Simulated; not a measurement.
# N: scans of the energy surface

Computed with an electronic-structure code (DFT r2SCAN, scalar-relativistic, plane waves, PAW, unless a step's input says otherwise).

### Step 1. The system as given

Symmetry: Fm-3m, No. 225, cubic system. The conventional cell has a = 3.108 Å, b = 3.108 Å, c = 3.108 Å, α = 90.00°, β = 90.00°, γ = 90.00°. Around N (site symmetry m-3m) lie 12 N at 2.20 Å.

Structure file:

```cif
data_structure
_symmetry_space_group_name_H-M 'Fm-3m'
_symmetry_Int_Tables_number 225
_cell_length_a 3.1076
_cell_length_b 3.1076
_cell_length_c 3.1076
_cell_angle_alpha 90.000
_cell_angle_beta 90.000
_cell_angle_gamma 90.000
_cell_volume 30.01
loop_
_atom_site_label
_atom_site_type_symbol
_atom_site_symmetry_multiplicity
_atom_site_Wyckoff_symbol
_atom_site_fract_x
_atom_site_fract_y
_atom_site_fract_z
_atom_site_occupancy
N1 N 4 a 0.00000 0.00000 0.00000 1
```

It goes back to a database entry, which need not be the stable form.

The cell is taken as given, not relaxed at this level.

### Step 2. The reference: the undisturbed cell on the scan's mesh

Contents of input.yaml:

```yaml
crystal:
  lattice:
    - [0.0, 1.55380861, 1.55380861]
    - [1.55380861, 0.0, 1.55380861]
    - [1.55380861, 1.55380861, 0.0]
  atoms:
    - { symbol: "N", position: [0.0, 0.0, 0.0] }
basis:
  ecutwfc: 500
kpoints:
  mp_grid: { grid: [28, 28, 28] }
hamiltonian:
  xc: r2scan
scf:
  occupations: { method: gaussian, width: 0.15 }
output:
  forces: true
  stress: true
  eigenvalues: true
```

Q: Estimate wall time and peak memory on 1 thread of an Arm CPU, shared host.

About 9 s, with a peak of 0.32 GiB.
